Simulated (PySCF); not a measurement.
# C3H8O3S: NMR shifts, electronic excitations and K edges in gas and solvents, part 2 of 2

PySCF 2.14.0. Atoms count from 0. The steps go on from the part before.

## 8. TDDFT and polarisability: CAM-B3LYP/def2-SVPD

The job: settings as JSON, then the geometry in Å.

```
{"job": {"kind": "uv", "xc": "CAM-B3LYP", "basis": "def2-SVPD", "dynamic": true, "nstates": 6, "ntriplets": 0}, "charge": 0, "multiplicity": 1}
C      0.593198     1.408813    -0.272458
C      0.358428     0.022261     0.297444
C      1.305066    -1.037028    -0.246915
S     -1.320525    -0.518097    -0.063783
O     -1.589744    -1.760129     0.645841
O     -1.555505    -0.386170    -1.485586
O     -2.201824     0.634316     0.681121
H      1.602540     1.750638     0.000746
H      0.514597     1.388667    -1.368970
H     -0.136350     2.132854     0.115643
H      0.388400     0.032242     1.399277
H      1.217504    -1.104554    -1.341447
H      1.089064    -2.024558     0.183738
H      2.340941    -0.764247     0.002294
H     -2.630111     0.202693     1.436503
```

Level: TDDFT CAM-B3LYP/def2-SVPD, vertical, gas phase, core orbitals frozen in the response.

The log of the run:

```text
coarse grid: 13104 points
cycle   1  E = -742.0659171822  dE =  1.640e+00  |g| = 1.209e+00  |ddm| = 5.400e+00
cycle   2  E = -741.7564807416  dE =  3.094e-01  |g| = 1.810e+00  |ddm| = 3.117e+00
cycle   3  E = -742.3439267820  dE = -5.874e-01  |g| = 1.574e-01  |ddm| = 1.847e+00
cycle   4  E = -742.3478379384  dE = -3.911e-03  |g| = 7.437e-02  |ddm| = 2.305e-01
cycle   5  E = -742.3488113298  dE = -9.734e-04  |g| = 1.555e-02  |ddm| = 7.910e-02
cycle   6  E = -742.3488620271  dE = -5.070e-05  |g| = 4.200e-03  |ddm| = 2.390e-02
cycle   7  E = -742.3488659717  dE = -3.945e-06  |g| = 1.361e-03  |ddm| = 6.437e-03
final grid: 121976 points
cycle   8  E = -742.4614124942  dE = -3.188e-05  |g| = 4.069e-03  |ddm| = 6.528e-02
cycle   9  E = -742.4614104550  dE =  2.039e-06  |g| = 5.363e-03  |ddm| = 1.246e-02
cycle  10  E = -742.4614162780  dE = -5.823e-06  |g| = 7.892e-04  |ddm| = 5.418e-03
cycle  11  E = -742.4614163947  dE = -1.168e-07  |g| = 2.195e-04  |ddm| = 9.991e-04
cycle  12  E = -742.4614164048  dE = -1.009e-08  |g| = 9.368e-05  |ddm| = 4.099e-04
cycle  13  E = -742.4614164065  dE = -1.713e-09  |g| = 1.709e-05  |ddm| = 1.112e-04
cycle  14  E = -742.4614164066  dE = -6.685e-11  |g| = 7.900e-06  |ddm| = 3.726e-05
converged SCF energy = -742.4614164066

Static polarisability (au): isotropic 67.604, principal 62.293 67.345 73.173

Singlet excitations
state   eV       nm        f      main configurations
  1   8.0126    154.7   0.01928   H->L 0.57, H-1->L 0.26
  2   8.1774    151.6   0.03878   H-1->L 0.59, H->L 0.29
  3   8.5474    145.1   0.00797   H-2->L 0.32, H->L+4 0.17, H->L+1 0.10
  4   8.6355    143.6   0.00629   H-2->L 0.36, H->L+1 0.20, H->L+4 0.11
  5   8.7212    142.2   0.00698   H-1->L+4 0.26, H-1->L+1 0.21, H-1->L+3 0.09
  6   8.8548    140.0   0.03919   H-3->L 0.68
```

It took 78 s on 1 thread of Arm Neoverse V1, shared host; peak memory 1 GiB.

The orbitals next to the gap, with their largest atomic shares:

```tsv
orbital	eV	atoms
HOMO−3	-11.52	O6 31 %, O4 26 %, O5 21 %
HOMO−2	-11.06	O5 44 %, O4 35 %, S3 8 %
HOMO−1	-10.59	O4 46 %, O5 30 %, S3 8 %
HOMO	-10.47	O5 33 %, O4 24 %, C1 13 %
LUMO	0.54	S3 33 %, O6 18 %, H14 12 %
LUMO+1	1.29	S3 20 %, H13 13 %, C2 12 %
LUMO+2	1.64	S3 43 %, H10 8 %, O6 8 %
```

With each of the 6 states as a Gaussian band of 0.4 eV half-width at 1/e, the curve within the window shown has maxima at 150 nm (ε 2,600), 143 nm (ε 2,500) L/(mol cm). Beyond the last state computed it falls off for lack of states. The curve at chosen wavelengths:

```csv
nm,ε (L/mol/cm)
135,1075
136,1385
137,1694
139,2201
140,2364
141,2460
142,2499
144,2485
145,2473
146,2476
147,2498
149,2568
150,2588
151,2576
152,2522
154,2268
155,2076
156,1854
157,1616
159,1139
160,923
161,731
162,566
164,318
165,232
166,165
```

Ground-state properties from the same run:

```tsv
property	computed
dipole moment (D)	4.10
polarisability (Å³)	10.02
HOMO–LUMO gap (eV)	11.01
−ε(HOMO) (eV)	10.47
C6 with itself (au)	2152
```

## 9. Excited states and response: CAM-B3LYP/def2-SVPD in chloroform

The job, as its differences from that of step 8:

```diff
@@ -1,2 +1,2 @@
-{"job": {"kind": "uv", "xc": "CAM-B3LYP", "basis": "def2-SVPD", "dynamic": true, "nstates": 6, "ntriplets": 0}, "charge": 0, "multiplicity": 1}
+{"job": {"kind": "uv", "xc": "CAM-B3LYP", "basis": "def2-SVPD", "solvent": "chloroform", "nstates": 6, "ntriplets": 0}, "charge": 0, "multiplicity": 1}
 C      0.593198     1.408813    -0.272458
```

Method: TDDFT CAM-B3LYP/def2-SVPD, vertical, IEF-PCM chloroform (non-equilibrium linear response), core orbitals frozen in the response.

The log of the run:

```text
coarse grid: 13104 points
cycle   1  E = -742.0892780529  dE =  1.617e+00  |g| = 1.193e+00  |ddm| = 5.401e+00
cycle   2  E = -741.8343532881  dE =  2.549e-01  |g| = 1.710e+00  |ddm| = 3.002e+00
cycle   3  E = -742.3576212161  dE = -5.233e-01  |g| = 1.261e-01  |ddm| = 1.723e+00
cycle   4  E = -742.3600218868  dE = -2.401e-03  |g| = 6.610e-02  |ddm| = 1.962e-01
cycle   5  E = -742.3608025742  dE = -7.807e-04  |g| = 1.286e-02  |ddm| = 6.880e-02
cycle   6  E = -742.3608359866  dE = -3.341e-05  |g| = 3.592e-03  |ddm| = 1.988e-02
cycle   7  E = -742.3608391898  dE = -3.203e-06  |g| = 5.721e-04  |ddm| = 5.687e-03
final grid: 121976 points
cycle   8  E = -742.4733400802  dE = -3.257e-05  |g| = 3.525e-03  |ddm| = 6.506e-02
cycle   9  E = -742.4733399490  dE =  1.312e-07  |g| = 3.818e-03  |ddm| = 1.168e-02
cycle  10  E = -742.4733431966  dE = -3.248e-06  |g| = 5.270e-04  |ddm| = 4.628e-03
cycle  11  E = -742.4733432416  dE = -4.500e-08  |g| = 2.280e-04  |ddm| = 7.596e-04
cycle  12  E = -742.4733432520  dE = -1.038e-08  |g| = 6.741e-05  |ddm| = 3.521e-04
cycle  13  E = -742.4733432528  dE = -8.692e-10  |g| = 1.563e-05  |ddm| = 8.036e-05
converged SCF energy = -742.4733432528

Static polarisability (au): isotropic 82.728, principal 77.822 82.476 87.885

Singlet excitations
state   eV       nm        f      main configurations
  1   8.2592    150.1   0.06037   H->L 0.59, H-1->L 0.26
  2   8.4033    147.5   0.04555   H-1->L 0.56, H->L 0.30
  3   8.6992    142.5   0.02273   H->L+4 0.38, H->L+1 0.23
  4   8.7994    140.9   0.00555   H-2->L 0.57, H-1->L+4 0.10
  5   8.8729    139.7   0.01014   H-1->L+4 0.28, H-1->L+1 0.17, H-2->L 0.12
  6   9.0649    136.8   0.06039   H-3->L 0.67
```

Run time: 54 s. Hardware: 1 thread of Arm Neoverse V1, shared host; peak memory 1.1 GiB.

Key values: HOMO -10.49 eV, LUMO 0.78 eV; lowest singlet 8.26 eV.

## 10. Ultraviolet spectrum: CAM-B3LYP/def2-SVPD in dichloromethane

The job, as its differences from that of step 9:

```diff
@@ -1,2 +1,2 @@
-{"job": {"kind": "uv", "xc": "CAM-B3LYP", "basis": "def2-SVPD", "solvent": "chloroform", "nstates": 6, "ntriplets": 0}, "charge": 0, "multiplicity": 1}
+{"job": {"kind": "uv", "xc": "CAM-B3LYP", "basis": "def2-SVPD", "solvent": "dichloromethane", "nstates": 6, "ntriplets": 0}, "charge": 0, "multiplicity": 1}
 C      0.593198     1.408813    -0.272458
```

With the program's defaults for keys left out, this is: TDDFT CAM-B3LYP/def2-SVPD, vertical, IEF-PCM dichloromethane (non-equilibrium linear response), core orbitals frozen in the response.

The log of the run:

```text
coarse grid: 13104 points
cycle   1  E = -742.0933710394  dE =  1.613e+00  |g| = 1.190e+00  |ddm| = 5.401e+00
cycle   2  E = -741.8464060006  dE =  2.470e-01  |g| = 1.695e+00  |ddm| = 2.986e+00
cycle   3  E = -742.3601906365  dE = -5.138e-01  |g| = 1.216e-01  |ddm| = 1.704e+00
cycle   4  E = -742.3624024078  dE = -2.212e-03  |g| = 6.488e-02  |ddm| = 1.912e-01
cycle   5  E = -742.3631567257  dE = -7.543e-04  |g| = 1.251e-02  |ddm| = 6.742e-02
cycle   6  E = -742.3631881627  dE = -3.144e-05  |g| = 3.530e-03  |ddm| = 1.934e-02
cycle   7  E = -742.3631912775  dE = -3.115e-06  |g| = 5.122e-04  |ddm| = 5.584e-03
final grid: 121976 points
cycle   8  E = -742.4756834934  dE = -3.260e-05  |g| = 3.493e-03  |ddm| = 6.502e-02
cycle   9  E = -742.4756834528  dE =  4.062e-08  |g| = 3.730e-03  |ddm| = 1.164e-02
cycle  10  E = -742.4756865708  dE = -3.118e-06  |g| = 4.985e-04  |ddm| = 4.586e-03
cycle  11  E = -742.4756866108  dE = -4.002e-08  |g| = 2.225e-04  |ddm| = 7.441e-04
cycle  12  E = -742.4756866208  dE = -1.001e-08  |g| = 5.931e-05  |ddm| = 3.451e-04
cycle  13  E = -742.4756866215  dE = -6.701e-10  |g| = 1.586e-05  |ddm| = 7.354e-05
converged SCF energy = -742.4756866215

Static polarisability (au): isotropic 86.326, principal 81.873 86.007 91.099

Singlet excitations
state   eV       nm        f      main configurations
  1   8.2917    149.5   0.06805   H->L 0.62, H-1->L 0.24
  2   8.4360    147.0   0.04293   H-1->L 0.57, H->L 0.27
  3   8.7185    142.2   0.02458   H->L+4 0.40, H->L+1 0.18, H->L+2 0.09
  4   8.8263    140.5   0.00533   H-2->L 0.59, H-1->L+4 0.09
  5   8.8971    139.4   0.00983   H-1->L+4 0.30, H-1->L+1 0.14, H-2->L 0.10
  6   9.0993    136.3   0.06126   H-3->L 0.63
```

Run time: 46 s. Hardware: 1 thread of Arm Neoverse V1, shared host; peak memory 1.1 GiB.

In short: HOMO -10.49 eV, LUMO 0.81 eV; lowest singlet 8.29 eV.

## 11. Core excitations: BHandHLYP/def2-SVPD+aug-pcX-1+pcseg-1

The job, as its differences from that of step 10:

```diff
@@ -1,2 +1,2 @@
-{"job": {"kind": "uv", "xc": "CAM-B3LYP", "basis": "def2-SVPD", "solvent": "dichloromethane", "nstates": 6, "ntriplets": 0}, "charge": 0, "multiplicity": 1}
+{"job": {"kind": "xas", "xc": "BHandHLYP", "basis": {"default": "aug-pcX-1", "H": "pcseg-1", "S": "def2-SVPD"}}, "charge": 0, "multiplicity": 1}
 C      0.593198     1.408813    -0.272458
```

With the program's defaults for keys left out, this is: core-valence-separated TDA BHandHLYP/aug-pcX-1 H:pcseg-1 S:def2-SVPD, K edges, non-relativistic, gas phase.

The log of the run:

```text
coarse grid: 13104 points
cycle   1  E = -742.2812837989  dE =  1.617e+00  |g| = 1.138e+00  |ddm| = 4.623e+00
cycle   2  E = -742.1068148889  dE =  1.745e-01  |g| = 1.541e+00  |ddm| = 2.210e+00
cycle   3  E = -742.5150835850  dE = -4.083e-01  |g| = 1.337e-01  |ddm| = 1.308e+00
cycle   4  E = -742.5176568060  dE = -2.573e-03  |g| = 6.945e-02  |ddm| = 1.834e-01
cycle   5  E = -742.5184628817  dE = -8.061e-04  |g| = 1.258e-02  |ddm| = 6.252e-02
cycle   6  E = -742.5184931289  dE = -3.025e-05  |g| = 3.607e-03  |ddm| = 1.620e-02
cycle   7  E = -742.5184959818  dE = -2.853e-06  |g| = 1.058e-03  |ddm| = 5.211e-03
final grid: 121976 points
cycle   8  E = -742.5874727666  dE = -8.883e-05  |g| = 3.705e-03  |ddm| = 5.649e-02
cycle   9  E = -742.5874726043  dE =  1.623e-07  |g| = 3.509e-03  |ddm| = 7.129e-03
cycle  10  E = -742.5874751338  dE = -2.529e-06  |g| = 7.855e-04  |ddm| = 3.977e-03
cycle  11  E = -742.5874752166  dE = -8.279e-08  |g| = 3.694e-04  |ddm| = 8.482e-04
cycle  12  E = -742.5874752432  dE = -2.666e-08  |g| = 5.343e-05  |ddm| = 3.468e-04
cycle  13  E = -742.5874752438  dE = -5.541e-10  |g| = 2.238e-05  |ddm| = 6.390e-05
converged SCF energy = -742.5874752438

C K edge
   eV          f      from atoms
  285.710   0.01111   C0
  285.753   0.01040   C2
  286.233   0.06061   C1
  286.455   0.02838   C0
  286.533   0.02992   C2
  286.645   0.02003   C0
  286.691   0.01874   C2
  286.851   0.02165   C1
  286.885   0.01228   C2
  286.933   0.00990   C0
  287.513   0.01363   C2
  287.522   0.00623   C0
  287.659   0.00462   C0
  287.722   0.01158   C2
  287.885   0.02032   C0
  287.889   0.00410   C2

O K edge
   eV          f      from atoms
  532.497   0.03290   O5
  532.575   0.03388   O4
  532.793   0.02717   O5
  532.942   0.02447   O4
  533.088   0.03801   O6
  533.417   0.03318   O6
  533.834   0.01307   O4
  533.995   0.02671   O5
  534.214   0.02685   O4
  534.441   0.01178   O5
  534.735   0.00090   O4
  534.768   0.00053   O5
  534.873   0.00227   O4
  534.918   0.00378   O5
  535.085   0.00171   O5
  535.253   0.00301   O4
```

Wall time 33 s (1 thread of Arm Neoverse V1, shared host); peak memory 0.92 GiB.

## 12. Run by run: NMR shifts

Shifts (ppm) of some atoms, chosen among heavy atoms and hydrogens apart, means over like atoms, with basis size and wall time:

```tsv
run	C1	C0	H14	H10	S3	O4	O6	functions	time
PBE0/pcSseg-1 in chloroform	63.3	17.4	4.96	3.11	349	225.5	209.5	166	22 s
PBE0/pcSseg-1 in dichloromethane	63.6	17.5	5.11	3.20	350	224.7	210.3	166	21 s
PBE0/pcSseg-1 in methanol	63.9	17.5	5.25	3.28	351	224.0	210.9	166	25 s
WP04/pcSseg-1 in chloroform	69.0	19.1	5.22	3.23	349	221.4	204.5	166	27 s
wB97X-D/pcSseg-1 in chloroform	63.5	17.6	5.01	3.04	354	221.5	206.3	166	25 s
measured	52.9	16.8	–	–	–	–	–	–	–
```

Measured: solution, not stated per compound (mostly CDCl3 or CCl4); Pretsch, Buehlmann, Badertscher, Structure Determination of Organic Compounds, 4th ed. (2009).

## 13. Run by run: electronic excitations

Excitations and ground-state properties, with basis size and wall time:

```tsv
run	lowest singlet (eV)	brightest (eV)	f	gap (eV)	α (Å³)	μ (D)	functions	time
CAM-B3LYP/def2-SVPD	8.01	8.85	0.039	11.01	10.02	4.10	220	78 s
CAM-B3LYP/def2-SVPD in chloroform	8.26	9.06	0.060	11.27	12.26	4.99	220	54 s
CAM-B3LYP/def2-SVPD in dichloromethane	8.29	8.29	0.068	11.30	12.79	5.19	220	46 s
```

The continuum's effect on the ground state:

```tsv
solvent	ε	polarisation energy (Eh)	μ (D)
chloroform	4.71	-0.0134	4.99
dichloromethane	8.93	-0.0165	5.19
```

## 14. What came out

This closing draws on all 2 parts.

| quantity | value |
| --- | --- |
| point group | C1 |
| rotational constants (main isotopes) | 3.10, 2.05, 1.72 GHz |
| 13C shifts against TMS (PBE0/pcSseg-1, chloroform, means over atoms taken as alike) | 63.3, 17.4 ppm |
| 1H shifts against TMS (PBE0/pcSseg-1, chloroform, means over atoms taken as alike) | 4.96, 3.11, 1.43 ppm |
| 33S shifts against CS2 (PBE0/pcSseg-1, chloroform) | 349 ppm |
| 17O shifts against H2O (PBE0/pcSseg-1, chloroform, means over atoms taken as alike) | 225.5, 209.5 ppm |
| measured, and computed on the same scale | C1 δ 52.9, 63.3; C0 δ 16.8, 17.4 ppm |
| lowest singlet (CAM-B3LYP/def2-SVPD) | 8.01 eV (155 nm), f = 0.019 |
| brightest single state of those computed | state 6, 8.85 eV, f = 0.039 |
| C K edge | first line 285.71 eV, strongest 286.23 eV (f = 0.061) |
| O K edge | first line 532.50 eV, strongest 533.09 eV (f = 0.038) |
| range of the shift of S3 (PBE0/pcSseg-1 runs) | 349 to 351 ppm |
| range of the lowest singlet | 8.01 to 8.29 eV |

Relaxing lowered the energy by 0.201 eV in 8 steps; the close pair that moved most is C2–H11, from 1.070 to 1.100 Å. Against the measured 13C shifts the unscaled results are off by 5.5 ppm on average (signed mean +5.5, 2 signals). Vibration and temperature are missing from the calculation, and it holds one conformer, so part of the miss against the measured shifts is not the functional's. The first singlet state (HOMO→LUMO 0.57, HOMO−1→LUMO 0.26) lies at 8.01 eV and is weak; of the 6 states computed, the strongest absorption comes from state 6 at 8.85 eV (the last computed, so partners may be missing). At the C edge the strongest single line lifts a 1s electron of C1 into several orbitals, led by LUMO+15 (weight 0.29), 0.5 eV above the first line. Absolute edge energies from this method are off by several eV; spacings are better. At one level, PBE0/pcSseg-1: In ppm, S3 moves most: its shift spreads over 2 ppm, from 349 (PBE0/pcSseg-1 in chloroform) to 351 (PBE0/pcSseg-1 in methanol).
